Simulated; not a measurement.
# CdGa2O3: one candidate of a structure search

Aim: relax a trial structure of CdGa2O3 and see where it ends.

Method: DFT PBE, scalar-relativistic, plane waves, PAW.

3 further runs of the same task are left out: 2 that didn't finish, 1 set aside as unsound or not needed.

## (1) The system as given

It takes space group R-3m (No. 166, trigonal). The conventional cell has a = 5.043 Å, b = 5.043 Å, c = 12.800 Å, α = 90.00°, β = 90.00°, γ = 120.00°. Cd (site symmetry -3m) is surrounded by 6 O at 2.58 Å and 6 Ga at 2.96 Å. Ga (site symmetry 3m) has 3 Cd at 2.96 Å and 9 O at 3.00 to 3.02 Å and 4 Ga at 3.09 to 3.24 Å as nearest neighbours. O (site symmetry 2/m) has 4 O at 2.52 Å and 2 Cd at 2.58 Å and 6 Ga at 3.00 to 3.02 Å as nearest neighbours.

Structure file:

```cif
data_structure
_symmetry_space_group_name_H-M 'R-3m:H'
_symmetry_Int_Tables_number 166
_cell_length_a 5.0434
_cell_length_b 5.0434
_cell_length_c 12.7996
_cell_angle_alpha 90.000
_cell_angle_beta 90.000
_cell_angle_gamma 120.000
_cell_volume 281.95
loop_
_atom_site_label
_atom_site_type_symbol
_atom_site_symmetry_multiplicity
_atom_site_Wyckoff_symbol
_atom_site_fract_x
_atom_site_fract_y
_atom_site_fract_z
_atom_site_occupancy
Cd1 Cd 3 b 0.33333 0.66667 0.16667 1
Ga1 Ga 6 c 0.66667 0.33333 0.20671 1
O1 O 9 e 0.50000 0.50000 0.00000 1
```

A structure generator made this guess: species swapped into a database cell of Zr2CoMo3 (R-3m, No. 166), with Ga on the Zr sites, Cd on the Co sites and O on the Mo sites. Its size is a rough estimate.

## (2) A first look at the guess

Contents of input.yaml:

```yaml
crystal:
  lattice:
    - [2.52169625, 1.45590201, 4.26654263]
    - [-2.52169625, 1.45590201, 4.26654263]
    - [0.0, -2.91180401, 4.26654263]
  atoms:
    - { symbol: Cd, position: [0.5, 0.5, 0.5] }
    - { symbol: Ga, position: [0.87337202, 0.87337202, 0.87337202] }
    - { symbol: Ga, position: [0.12662798, 0.12662798, 0.12662798] }
    - { symbol: O, position: [0.5, 0.0, 0.5] }
    - { symbol: O, position: [0.5, 0.5, 0.0] }
    - { symbol: O, position: [0.0, 0.5, 0.5] }
basis:
  ecutwfc: 420
kpoints:
  mp_grid: { grid: [6, 6, 6] }
hamiltonian:
  xc: pbe
scf:
  occupations: { method: gaussian, width: 0.1 }
  lower_state_search: "off"
output:
  forces: true
  stress: true
  eigenvalues: true
```

Command:

```
$ dft run input.yaml --threads 1 --pin off --max-ram 2560MiB --backend cpu --events-out ev --progress --plain --runs-dir out
```

The program printed, shortened:

```text
[...]
SCF converged after 9 iterations
Free energy (F): -17512.882763 eV
[...]
E sigma→0 (E₀):  -17512.869106 eV
Entropy (-TS):   -0.027315 eV (-4.552 meV/atom)
Fermi energy:    7.672535 eV
[...]
--- Forces (eV/Å), atoms counted from 1 ---
  atom   1  Cd    -0.00000000    -0.00000000     0.00000000
  atom   2  Ga     0.00000000     0.00000000     0.49767918
  atom   3  Ga    -0.00000000    -0.00000000    -0.49767918
  atom   4  O     -0.00000000    -0.00000000     0.00000000
  atom   5  O     -0.00000000     0.00000000     0.00000000
  atom   6  O     -0.00000000     0.00000000    -0.00000000
[...]
--- Stress (GPa, compression-positive) ---
       -0.911948      -0.000000      -0.000000
       -0.000000      -0.911948      -0.000000
       -0.000000      -0.000000     -23.690970
  P = ⅓ Tr σ = -8.5050 GPa (-85.050 kbar)
--- Band table (eV; the first three rows and the last of 32) ---
[...]
```

It took 6.8 s on 1 thread of Intel Xeon at 2.70GHz, shared host; peak memory 0.44 GiB.

The probe gives pressure -8.5 GPa, largest force 0.50 eV/Å, gap on this mesh none (metal). A cheap, loose relaxation comes first.

## (3) Spin check on a coarse mesh

input.yaml, as its differences from that of step 2:

```diff
@@ -9,5 +9,5 @@
     - { symbol: Ga, position: [0.12662798, 0.12662798, 0.12662798] }
-    - { symbol: O, position: [0.5, 0.0, 0.5] }
-    - { symbol: O, position: [0.5, 0.5, 0.0] }
-    - { symbol: O, position: [0.0, 0.5, 0.5] }
+    - { symbol: O, position: [0.5, 0.0, 0.5], spin: 1.0 }
+    - { symbol: O, position: [0.5, 0.5, 0.0], spin: 1.0 }
+    - { symbol: O, position: [0.0, 0.5, 0.5], spin: 1.0 }
 basis:
@@ -25 +25,4 @@
   eigenvalues: true
+  populations: true
+magnetization:
+  spin_polarized: true
```

Command:

```
$ dft run input.yaml --threads 1 --pin off --max-ram 2560MiB --backend cpu --events-out ev --progress --plain --runs-dir out
```

The program printed, shortened:

```text
[...]
SCF converged after 17 iterations
Magnetization: 2.0078 μB (33.0039 up, 30.9961 down)
Absolute magnetization: 2.6224 μB (∫|ρ↑−ρ↓|, with the PAW one-centre terms)
Spin contamination: 0.0921 ħ² per cell (⟨S²⟩ above its minimum at these occupations)
[...]
       -0.000000      -0.000000     -24.092939
  P = ⅓ Tr σ = -6.9495 GPa (-69.495 kbar)
--- Band table (eV; the first three rows and the last of 64) ---
[...]
--- Löwdin populations: 6 sites ---
  site symbol       q [e]    m [muB]
     0     Cd     18.5040    -0.0391
     1     Ga     12.8712    -0.1301
     2     Ga     12.8712    -0.1301
     3      O      6.5054     0.7814
     4      O      6.5054     0.7814
     5      O      6.5054     0.7814
  spilling = 0.003709 (of n_electrons = 64.000000)
```

It took 36 s on 1 thread of Intel Xeon at 2.70GHz, shared host; peak memory 0.51 GiB.

By site:

| atom | moment in the atom's sphere (μB) | Löwdin electrons |
| --- | --- | --- |
| Cd1 | -0.03 | 18.50 |
| Ga2 | -0.05 | 12.87 |
| Ga3 | -0.05 | 12.87 |
| O4 | 0.76 | 6.51 |
| O5 | 0.76 | 6.51 |
| O6 | 0.76 | 6.51 |

The Löwdin counts miss 0.24 of the 64 electrons, which the atomic orbitals do not span, so they are no charges.

The same cell is solved with trial moments on O. The largest site moment that stays is 0.76 μB and the cell's total 2.01 μB. 

(Continued in part 2 of 3.)
